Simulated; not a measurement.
**YCu: a listed cell, distorted in several ways**

A set of self-consistent runs on YCu under moves of single atoms, random distortions, further strains and shifts, swapped elements, to map its energy surface near the listed cell.

Computed with an electronic-structure code (DFT PBE, scalar-relativistic, plane waves, PAW, unless a step's input says otherwise).

## (1) Starting point

The structure is cubic, space group Pm-3m (No. 221). Conventional cell: a = 3.458 Å, b = 3.458 Å, c = 3.458 Å, α = 90.00°, β = 90.00°, γ = 90.00°. Around Y (site symmetry m-3m) lie 8 Cu at 2.99 Å. Cu (site symmetry m-3m) is surrounded by 8 Y at 2.99 Å.

As a file:

```cif
data_structure
_symmetry_space_group_name_H-M 'Pm-3m'
_symmetry_Int_Tables_number 221
_cell_length_a 3.4581
_cell_length_b 3.4581
_cell_length_c 3.4581
_cell_angle_alpha 90.000
_cell_angle_beta 90.000
_cell_angle_gamma 90.000
_cell_volume 41.35
loop_
_atom_site_label
_atom_site_type_symbol
_atom_site_symmetry_multiplicity
_atom_site_Wyckoff_symbol
_atom_site_fract_x
_atom_site_fract_y
_atom_site_fract_z
_atom_site_occupancy
Y1 Y 1 a 0.00000 0.00000 0.00000 1
Cu1 Cu 1 b 0.50000 0.50000 0.50000 1
```

The structure comes from the Materials Project (structure only).

## (2) One element swapped, cell strained: Cu → Zn, first probe

Against the listed cell: Zn takes all sites of Cu, and lengths are scaled by 0.981 as a first guess of the size; strain xx, yy, zz, yz, xz, xy = -2.5, -2.5, -2.5, +0.0, +0.0, +0.0 %.

The input, input.yaml:

```yaml
crystal:
  lattice:
    - [3.3073772141, 0.0, 0.0]
    - [0.0, 3.3073772141, 0.0]
    - [0.0, 0.0, 3.3073772141]
  atoms:
    - { symbol: "Y", position: [0.0, 0.0, 0.0] }
    - { symbol: Zn, position: [0.5, 0.5, 0.5] }
basis:
  ecutwfc: 420
kpoints:
  mp_grid: { grid: [6, 6, 6] }
hamiltonian:
  xc: pbe
scf:
  occupations: { method: gaussian, width: 0.1 }
output:
  forces: true
  stress: true
  eigenvalues: true
```

Standard output:

```text
[... 32 lines left out ...]
SCF 1 converged in 7 iterations: F = -7167.886937 eV  dr2 = 2.77e-9
SCF converged after 7 iterations
Free energy (F): -7167.886937 eV
Harris-Foulkes:  -7167.886937 eV  (|F-HF|=3.76e-9)
Internal energy: -7167.872983 eV  (E = F + TS)
E sigma→0 (E₀):  -7167.879960 eV
Entropy (-TS):   -0.013953 eV (-6.977 meV/atom)
Fermi energy:    13.704680 eV
--- Per-component energies (eV) ---
  E_band       = 10.180466
  E_kinetic    = 445.205630
  E_local      = -2025.311443  (includes V_loc(G=0)·N_el)
  E_nonlocal   = 657.492443
  E_hartree    = 814.553669
  E_xc         = -315.621033
  E_vxc        = -257.732956  (∫ρ·V_xc dr)
  E_paw        = -4646.544058  (= ΣΔE_a)
  E_vpaw       = -438.582354  (= ΣTr[D̂ρ^β])
  E_aug_tail   = -0.000349  (compensation charges beyond the density's cutoff)
  E_ewald      = -2097.647842
  E_smearing   = -0.013953  (= −TS)
  E_closure    = 0.000000  (closes the sum)
  Σ components = -7167.886937   (vs F -7167.886937, Δ=0.00e0)
--- Forces (eV/Å), atoms counted from 1 ---
  atom   1  Y     -0.00000000     0.00000000     0.00000000
  atom   2  Zn     0.00000000     0.00000000    -0.00000000
  max |Σ_I F_I| component: 2.29e-29 eV/Å
--- Stress (GPa, compression-positive) ---
       22.439257       0.000000       0.000000
       -0.000000      22.439257       0.000000
        0.000000       0.000000      22.439257
  P = ⅓ Tr σ = 22.4393 GPa (224.393 kbar)
--- Band table (eV; the first three rows and the last of 20) ---
  k-point 0: bands = ["-28.4003", "-8.2034", "-8.2034", "-8.2034", "5.7915", "6.0140", "6.0140", "6.3815", "6.3815", "6.3815", "13.4373", "13.4373", "19.0111", "19.0111", "19.0111", "19.3266"]
  k-point 1: bands = ["-28.3839", "-8.4022", "-8.1873", "-8.1873", "6.0468", "6.1008", "6.3166", "6.3740", "6.3740", "6.3905", "13.3605", "13.5339", "17.1065", "17.1065", "18.4397", "19.0407"]
  k-point 2: bands = ["-28.3510", "-8.7774", "-8.1548", "-8.1548", "6.1130", "6.2709", "6.3606", "6.3606", "6.4085", "7.7144", "11.9765", "13.7548", "15.6883", "15.6883", "19.1021", "19.1058"]
  k-point 19: bands = ["-28.2123", "-8.7168", "-8.7168", "-8.7168", "6.2862", "6.2862", "6.2862", "6.5992", "6.5992", "11.0306", "11.0306", "11.0306", "13.6740", "20.5264", "20.5264", "20.5264"]
```

Run time: 0.94 s. Hardware: 1 thread of an Arm CPU, shared host; peak memory 0.28 GiB.

## (3) One element swapped, cell strained: Cu → Zn

Edit input.yaml of step 2 so:

```diff
@@ -11,3 +11,3 @@
 kpoints:
-  mp_grid: { grid: [6, 6, 6] }
+  mp_grid: { grid: [12, 12, 12] }
 hamiltonian:
```

Standard output:

```text
Warning: RAYON_NUM_THREADS=1 ignored (pool sized by the plan → 1); use --threads N
Engine: dft, aarch64-unknown-linux-gnu
Pseudopotentials: kind: paw
Pseudopotential: Y, paw, valence charge 11, recommended cutoff 420 eV (normal), Y.paw
Pseudopotential: Zn, paw, valence charge 12, recommended cutoff 420 eV (normal), Zn.paw
Functional definition: PBE
  parameter kappa = 0.804
  parameter beta = 0.06672455060314922
  exchange = pbe_x(kappa = kappa, mu = beta*pi^2/3)
  correlation = pbe_c(beta = beta)
Crystal: 2 atoms, lattice volume = 36.179 Å³
Basis set: ecut = 420 eV, 739 PW (Γ), exchange–correlation on 48×48×48 points (8 copies of the dense FFT grid, shifted against one another)
Bands: 16, of which v1, the nominal top of the filled ones, is band 12 counted from 1 (11 counted from 0)
Symmetry: 48 space group operations
Space group: Pm-3m (ITA 221), of the structure as read, at distance tolerance 3.3e-5 Å
k-points: 84 of 1728
Non-local potential: Y, projectors of the file, l = 0: 3, l = 1: 2, l = 2: 2, l = 3: 1
Non-local potential: Zn, projectors of the file, l = 0: 2, l = 1: 2, l = 2: 3, l = 3: 1
PAW form: soft (Blöchl's): semilocal exchange-correlation on the pseudo side does not see the compensation charge
PAW one-centre angular grid: Y, 590 points (default); XC on 64 Gauss nodes
PAW one-centre angular grid: Zn, 590 points (default); XC on 64 Gauss nodes
Initial density: superposition of atomic densities (neutral atoms: chi_scale 0, normalization atom), corrected by the library's trained network
Initial wavefunctions: pseudopotential atomic-orbital guess
Functional: x = pbe(κ = 0.804, μ = 0.2195149727645171), c = pbe(β = 0.06672455060314922)
SCF iter   1: F=—  HF=-7167.880598 eV  |F-HF|=—  |Δ(HF+E_count)|=         —  Δρ=2.86e-3  dr2=2.57e-3  ethr=1.77e-3  ⟨swp⟩=5.3  Hψ=6398  notcnv=0
preconditioner: auto → none  [metal: Δε(μ)=0.024 eV  Ē_g=13.815 eV  σ=0.100 eV  W_gap=0.13  n_scr=6 (ndim 8)  ℏωp=28.3 eV  f_vac=0.000  D(μ)=2.19/eV (n_scr^D=26)  sad-step TF]
SCF iter   2: F=—  HF=-7167.879585 eV  |F-HF|=—  |Δ(HF+E_count)|=   1.01e-3  Δρ=1.41e-3  dr2=9.71e-4  ethr=1.12e-5  ⟨swp⟩=2.1  Hψ=2473  notcnv=0
SCF iter   3: F=—  HF=-7167.879697 eV  |F-HF|=—  |Δ(HF+E_count)|=   1.12e-4  Δρ=1.91e-3  dr2=9.87e-4  ethr=4.22e-6  ⟨swp⟩=2.0  Hψ=2147  notcnv=0
SCF iter   4: F=—  HF=-7167.879338 eV  |F-HF|=—  |Δ(HF+E_count)|=   3.59e-4  Δρ=2.76e-4  dr2=1.65e-5  ethr=4.22e-6  ⟨swp⟩=2.0  Hψ=1949  notcnv=0
SCF iter   5: F=—  HF=-7167.879345 eV  |F-HF|=—  |Δ(HF+E_count)|=   7.09e-6  Δρ=1.01e-4  dr2=1.73e-6  ethr=7.19e-8  ⟨swp⟩=2.0  Hψ=1807  notcnv=0
SCF iter   6: F=-7167.879344 eV  HF=-7167.879344 eV  |F-HF|=4.45e-8  |Δ(HF+E_count)|=   4.34e-7  Δρ=1.93e-5  dr2=6.43e-8  ethr=4.35e-10  ⟨swp⟩=3.4  Hψ=5155  notcnv=0
SCF 1 converged in 6 iterations: F = -7167.879344 eV  dr2 = 6.43e-8
SCF converged after 6 iterations
Free energy (F): -7167.879344 eV
Harris-Foulkes:  -7167.879344 eV  (|F-HF|=4.45e-8)
Internal energy: -7167.868388 eV  (E = F + TS)
E sigma→0 (E₀):  -7167.873866 eV
Entropy (-TS):   -0.010957 eV (-5.478 meV/atom)
Fermi energy:    13.645517 eV
--- Per-component energies (eV) ---
  E_band       = 10.142945
  E_kinetic    = 445.155392
  E_local      = -2025.125015  (includes V_loc(G=0)·N_el)
  E_nonlocal   = 657.396578
  E_hartree    = 814.472270
  E_xc         = -315.635692
  E_vxc        = -257.752538  (∫ρ·V_xc dr)
  E_paw        = -4646.483731  (= ΣΔE_a)
  E_vpaw       = -438.489188  (= ΣTr[D̂ρ^β])
  E_aug_tail   = -0.000349  (compensation charges beyond the density's cutoff)
  E_ewald      = -2097.647842
  E_smearing   = -0.010957  (= −TS)
  E_closure    = 0.000000  (closes the sum)
  Σ components = -7167.879344   (vs F -7167.879344, Δ=0.00e0)
--- Forces (eV/Å), atoms counted from 1 ---
  atom   1  Y     -0.00000000    -0.00000000    -0.00000000
  atom   2  Zn     0.00000000    -0.00000000     0.00000000
  max |Σ_I F_I| component: 2.74e-29 eV/Å
--- Stress (GPa, compression-positive) ---
       22.580158       0.000000       0.000000
       -0.000000      22.580158       0.000000
        0.000000       0.000000      22.580158
  P = ⅓ Tr σ = 22.5802 GPa (225.802 kbar)
--- Band table (eV; the first three rows and the last of 84) ---
  k-point 0: bands = ["-28.4267", "-8.2281", "-8.2281", "-8.2281", "5.7971", "6.0285", "6.0285", "6.3966", "6.3966", "6.3966", "13.4298", "13.4298", "18.9928", "18.9928", "18.9928", "19.3313"]
  k-point 1: bands = ["-28.4223", "-8.2821", "-8.2238", "-8.2238", "5.9299", "6.0373", "6.0541", "6.3946", "6.3946", "6.3990", "13.4426", "13.4548", "18.0643", "18.0643", "18.9902", "19.0006"]
  k-point 2: bands = ["-28.4104", "-8.4264", "-8.2120", "-8.2120", "6.0615", "6.1152", "6.3222", "6.3891", "6.3891", "6.4056", "13.3555", "13.5259", "17.0979", "17.0979", "18.4408", "19.0222"]
  k-point 83: bands = ["-28.2390", "-8.7405", "-8.7405", "-8.7405", "6.3009", "6.3009", "6.3009", "6.6145", "6.6145", "11.0290", "11.0290", "11.0290", "13.6875", "20.5232", "20.5232", "20.5232"]
```

Wall time 2.4 s (1 thread of an Arm CPU, shared host); peak memory 0.33 GiB.

## (4) A distortion that keeps the symmetry

The change: strain xx, yy, zz, yz, xz, xy = -0.5, -0.5, -0.5, +0.0, +0.0, +0.0 %.

The input, input.yaml:

```yaml
crystal:
  lattice:
    - [3.4399602842, 0.0, 0.0]
    - [0.0, 3.4399602842, 0.0]
    - [0.0, 0.0, 3.4399602842]
  atoms:
    - { symbol: "Y", position: [0.0, 0.0, 0.0] }
    - { symbol: Cu, position: [0.5, 0.5, 0.5] }
basis:
  ecutwfc: 420
kpoints:
  mp_grid: { grid: [12, 12, 12] }
hamiltonian:
  xc: pbe
scf:
  occupations: { method: gaussian, width: 0.1 }
output:
  forces: true
  stress: true
  eigenvalues: true
```

Standard output:

```text
Warning: RAYON_NUM_THREADS=1 ignored (pool sized by the plan → 1); use --threads N
[... 3 set-up lines as earlier in the session ...]
Pseudopotential: Cu, paw, valence charge 19, recommended cutoff 420 eV (normal), Cu.paw
[... 5 set-up lines as earlier in the session ...]
Crystal: 2 atoms, lattice volume = 40.706 Å³
Basis set: ecut = 420 eV, 799 PW (Γ), exchange–correlation on 48×48×48 points (8 copies of the dense FFT grid, shifted against one another)
Bands: 19, of which v1, the nominal top of the filled ones, is band 15 counted from 1 (14 counted from 0)
[... 1 set-up line as earlier in the session ...]
Space group: Pm-3m (ITA 221), of the structure as read, at distance tolerance 3.4e-5 Å
k-points: 84 of 1728
[... 1 set-up line as earlier in the session ...]
Non-local potential: Cu, projectors of the file, l = 0: 3, l = 1: 2, l = 2: 3, l = 3: 1
[... 2 set-up lines as earlier in the session ...]
PAW one-centre angular grid: Cu, 590 points (default); XC on 64 Gauss nodes
[... 3 set-up lines as earlier in the session ...]
SCF iter   1: F=—  HF=-10474.341675 eV  |F-HF|=—  |Δ(HF+E_count)|=         —  Δρ=3.14e-3  dr2=2.40e-3  ethr=1.77e-3  ⟨swp⟩=5.5  Hψ=6657  notcnv=0
preconditioner: auto → Kerker (q_TF=auto, 2.593 Å⁻¹)  [metal: Δε(μ)=0.029 eV  Ē_g=11.136 eV  σ=0.100 eV  W_gap=0.16  n_scr=18 (ndim 8)  ℏωp=26.0 eV  f_vac=0.000  D(μ)=0.94/eV (n_scr^D=6)]
SCF iter   2: F=—  HF=-10474.342112 eV  |F-HF|=—  |Δ(HF+E_count)|=   4.36e-4  Δρ=7.32e-4  dr2=1.80e-4  ethr=7.99e-6  ⟨swp⟩=2.0  Hψ=3098  notcnv=0
SCF iter   3: F=—  HF=-10474.342071 eV  |F-HF|=—  |Δ(HF+E_count)|=   4.02e-5  Δρ=5.76e-4  dr2=1.10e-4  ethr=6.01e-7  ⟨swp⟩=2.7  Hψ=2710  notcnv=0
SCF iter   4: F=—  HF=-10474.342051 eV  |F-HF|=—  |Δ(HF+E_count)|=   2.04e-5  Δρ=1.52e-4  dr2=9.16e-6  ethr=3.67e-7  ⟨swp⟩=2.2  Hψ=2133  notcnv=0
SCF iter   5: F=—  HF=-10474.342049 eV  |F-HF|=—  |Δ(HF+E_count)|=   1.78e-6  Δρ=2.89e-5  dr2=4.89e-7  ethr=3.05e-8  ⟨swp⟩=2.3  Hψ=2272  notcnv=0
SCF iter   6: F=—  HF=-10474.342049 eV  |F-HF|=—  |Δ(HF+E_count)|=   2.10e-7  Δρ=6.19e-6  dr2=2.05e-8  ethr=3.33e-10  ⟨swp⟩=5.1  Hψ=6721  notcnv=0
SCF iter   7: F=-10474.342049 eV  HF=-10474.342049 eV  |F-HF|=1.98e-10  |Δ(HF+E_count)|=   3.12e-9  Δρ=1.51e-6  dr2=6.19e-10  ethr=6.83e-11  ⟨swp⟩=4.1  Hψ=4816  notcnv=0
SCF 1 converged in 7 iterations: F = -10474.342049 eV  dr2 = 6.19e-10
SCF converged after 7 iterations
Free energy (F): -10474.342049 eV
Harris-Foulkes:  -10474.342049 eV  (|F-HF|=1.98e-10)
Internal energy: -10474.337208 eV  (E = F + TS)
E sigma→0 (E₀):  -10474.339629 eV
Entropy (-TS):   -0.004842 eV (-2.421 meV/atom)
Fermi energy:    12.705697 eV
--- Per-component energies (eV) ---
  E_band       = -527.500173
  E_kinetic    = 606.087545
  E_local      = -5653.160042  (includes V_loc(G=0)·N_el)
  E_nonlocal   = 436.205015
  E_hartree    = 2449.781788
  E_xc         = -263.538942
  E_vxc        = -315.450632  (∫ρ·V_xc dr)
  E_paw        = -4485.787423  (= ΣΔE_a)
  E_vpaw       = -500.748019  (= ΣTr[D̂ρ^β])
  E_aug_tail   = 0.000250  (compensation charges beyond the density's cutoff)
  E_ewald      = -3563.925400
  E_smearing   = -0.004842  (= −TS)
  E_closure    = -0.000000  (closes the sum)
  Σ components = -10474.342049   (vs F -10474.342049, Δ=0.00e0)
--- Forces (eV/Å), atoms counted from 1 ---
  atom   1  Y      0.00000000     0.00000000     0.00000000
  atom   2  Cu     0.00000000    -0.00000000    -0.00000000
  max |Σ_I F_I| component: 6.73e-29 eV/Å
--- Stress (GPa, compression-positive) ---
        2.710092       0.000000       0.000000
       -0.000000       2.710092      -0.000000
        0.000000      -0.000000       2.710092
  P = ⅓ Tr σ = 2.7101 GPa (27.101 kbar)
--- Band table (eV; the first three rows and the last of 84) ---
  k-point 0: bands = ["-100.1741", "-57.5342", "-57.5342", "-57.5342", "-29.9384", "-9.7487", "-9.7487", "-9.7487", "6.1211", "9.0158", "9.0158", "9.7789", "9.7789", "9.7789", "13.1678", "13.1678", "17.5177", "17.5177", "17.5177"]
  k-point 1: bands = ["-100.1741", "-57.5343", "-57.5342", "-57.5342", "-29.9358", "-9.7826", "-9.7460", "-9.7460", "6.2386", "9.0409", "9.0528", "9.7748", "9.7748", "9.7843", "13.1604", "13.1781", "16.9666", "16.9666", "17.5162"]
  k-point 2: bands = ["-100.1741", "-57.5345", "-57.5342", "-57.5342", "-29.9288", "-9.8738", "-9.7384", "-9.7384", "6.5799", "9.1112", "9.1512", "9.7641", "9.7641", "9.7990", "13.1208", "13.1390", "16.1558", "16.1558", "17.5121"]
  k-point 83: bands = ["-100.1740", "-57.5351", "-57.5351", "-57.5351", "-29.8278", "-10.0926", "-10.0926", "-10.0926", "9.5395", "9.5395", "9.5395", "10.0834", "10.0834", "10.9608", "10.9608", "10.9608", "14.3082", "18.9919", "18.9919"]
```

It took 3.3 s on 1 thread of an Arm CPU, shared host; peak memory 0.34 GiB.

## (5) A change within a subgroup

What differs from the listed cell: strain xx, yy, zz, yz, xz, xy = +3.5, +3.5, +3.2, -0.6, +0.6, -1.0 %; atoms moved by 0.15 Å root mean square, at most 0.15 Å.

The input, input.yaml:

```yaml
crystal:
  lattice:
    - [3.5774549521, -0.0345811539, 0.0216478023]
    - [-0.0345811539, 3.5774549521, -0.0216478023]
    - [0.0216478023, -0.0216478023, 3.5674609986]
  atoms:
    - { symbol: "Y", position: [-0.0306716246, -0.0306716246, 0.0] }
    - { symbol: Cu, position: [0.5306716246, 0.5306716246, 0.5] }
basis:
  ecutwfc: 420
kpoints:
  mp_grid: { grid: [10, 10, 10] }
hamiltonian:
  xc: pbe
scf:
  occupations: { method: gaussian, width: 0.1 }
output:
  forces: true
  stress: true
  eigenvalues: true
  populations: true
```

Standard output:

```text
Warning: RAYON_NUM_THREADS=1 ignored (pool sized by the plan → 1); use --threads N
[... 9 set-up lines as earlier in the session ...]
Crystal: 2 atoms, lattice volume = 45.649 Å³
Basis set: ecut = 420 eV, 901 PW (Γ), exchange–correlation on 48×48×48 points (8 copies of the dense FFT grid, shifted against one another)
Bands: 19, of which v1, the nominal top of the filled ones, is band 15 counted from 1 (14 counted from 0)
Symmetry: 2 space group operations
Space group: C2 (ITA 5), of the structure as read, at distance tolerance 3.6e-5 Å
k-points: 282 of 1000 (time reversal used)
[... 8 set-up lines as earlier in the session ...]
SCF iter   1: F=—  HF=-10474.195364 eV  |F-HF|=—  |Δ(HF+E_count)|=         —  Δρ=2.42e-3  dr2=1.73e-3  ethr=1.77e-3  ⟨swp⟩=5.7  Hψ=22421  notcnv=0
preconditioner: auto → Kerker (q_TF=auto, 2.544 Å⁻¹)  [metal: Δε(μ)=0.017 eV  Ē_g=10.874 eV  σ=0.100 eV  W_gap=0.10  n_scr=18 (ndim 8)  ℏωp=24.6 eV  f_vac=0.000  D(μ)=0.81/eV (n_scr^D=6)]
SCF iter   2: F=—  HF=-10474.196017 eV  |F-HF|=—  |Δ(HF+E_count)|=   6.53e-4  Δρ=8.27e-4  dr2=3.63e-4  ethr=5.76e-6  ⟨swp⟩=2.2  Hψ=11086  notcnv=0
SCF iter   3: F=—  HF=-10474.195952 eV  |F-HF|=—  |Δ(HF+E_count)|=   6.48e-5  Δρ=5.72e-4  dr2=1.41e-4  ethr=1.21e-6  ⟨swp⟩=2.6  Hψ=8844  notcnv=0
SCF iter   4: F=—  HF=-10474.195924 eV  |F-HF|=—  |Δ(HF+E_count)|=   2.80e-5  Δρ=1.62e-4  dr2=1.14e-5  ethr=4.69e-7  ⟨swp⟩=2.1  Hψ=7511  notcnv=0
SCF iter   5: F=—  HF=-10474.195926 eV  |F-HF|=—  |Δ(HF+E_count)|=   1.72e-6  Δρ=3.98e-5  dr2=8.46e-7  ethr=3.80e-8  ⟨swp⟩=2.0  Hψ=6962  notcnv=0
SCF iter   6: F=—  HF=-10474.195926 eV  |F-HF|=—  |Δ(HF+E_count)|=   1.11e-7  Δρ=6.29e-6  dr2=1.37e-8  ethr=3.33e-10  ⟨swp⟩=3.0  Hψ=21312  notcnv=0
SCF iter   7: F=-10474.195926 eV  HF=-10474.195926 eV  |F-HF|=3.94e-9  |Δ(HF+E_count)|=   1.18e-8  Δρ=3.63e-6  dr2=6.46e-9  ethr=4.56e-11  ⟨swp⟩=3.9  Hψ=15966  notcnv=0
SCF 1 converged in 7 iterations: F = -10474.195926 eV  dr2 = 6.46e-9
SCF converged after 7 iterations
Free energy (F): -10474.195926 eV
Harris-Foulkes:  -10474.195926 eV  (|F-HF|=3.94e-9)
Internal energy: -10474.191890 eV  (E = F + TS)
E sigma→0 (E₀):  -10474.193908 eV
Entropy (-TS):   -0.004036 eV (-2.018 meV/atom)
Fermi energy:    11.006633 eV
--- Per-component energies (eV) ---
  E_band       = -575.039691
  E_kinetic    = 603.051859
  E_local      = -5899.553093  (includes V_loc(G=0)·N_el)
  E_nonlocal   = 437.479397
  E_hartree    = 2550.143418
  E_xc         = -261.901099
  E_vxc        = -313.227479  (∫ρ·V_xc dr)
  E_paw        = -4487.012832  (= ΣΔE_a)
  E_vpaw       = -503.083218  (= ΣTr[D̂ρ^β])
  E_aug_tail   = 0.000295  (compensation charges beyond the density's cutoff)
  E_ewald      = -3416.399836
  E_smearing   = -0.004036  (= −TS)
  E_closure    = 0.000000  (closes the sum)
  Σ components = -10474.195926   (vs F -10474.195926, Δ=0.00e0)
--- Forces (eV/Å), atoms counted from 1 ---
  atom   1  Y      0.50453841     0.50453841     0.00000000
  atom   2  Cu    -0.50452131    -0.50452131     0.00000000
  max |Σ_I F_I| component: 1.71e-5 eV/Å
--- Stress (GPa, compression-positive) ---
       -3.395427       1.844097      -0.311015
        1.844097      -3.395427       0.311015
       -0.311015       0.311015      -2.865274
  P = ⅓ Tr σ = -3.2187 GPa (-32.187 kbar)
--- Band table (eV; the first three rows and the last of 282) ---
  k-point 0: bands = ["-101.6478", "-59.0294", "-59.0211", "-58.9844", "-31.8470", "-11.6988", "-11.6879", "-11.6859", "4.8785", "7.6693", "7.7357", "8.2356", "8.3140", "8.3513", "11.3617", "11.4886", "15.2531", "15.2717", "15.3226"]
  k-point 1: bands = ["-101.6478", "-59.0294", "-59.0212", "-58.9844", "-31.8448", "-11.7196", "-11.6959", "-11.6844", "5.0295", "7.7116", "7.7568", "8.2318", "8.3151", "8.3444", "11.3735", "11.4875", "14.7249", "14.8466", "15.2920"]
  k-point 2: bands = ["-101.6478", "-59.0294", "-59.0213", "-58.9844", "-31.8388", "-11.8045", "-11.6888", "-11.6772", "5.4659", "7.8137", "7.8187", "8.2239", "8.3013", "8.3396", "11.3101", "11.4110", "13.9342", "14.1119", "15.3075"]
  k-point 281: bands = ["-101.6478", "-59.0299", "-59.0217", "-58.9849", "-31.7797", "-11.9353", "-11.9272", "-11.9249", "8.0703", "8.0763", "8.0850", "8.5464", "8.5565", "9.5845", "9.5890", "9.6952", "12.4842", "16.5439", "16.5940"]
--- Löwdin populations: 2 sites ---
  site symbol       q [e]
     0      Y     11.0870
     1     Cu     18.7061
  spilling = 0.006899 (of n_electrons = 30.000000)
```

Wall time 26 s (1 thread of an Arm CPU, shared host); peak memory 0.5 GiB.

Per atom:

```csv
atom,Löwdin electrons
Y1,11.09
Cu2,18.71
```

The Löwdin counts miss 0.21 of the 30 electrons, which the atomic orbitals do not span, so they are no charges.

[end of part 1 of 2]
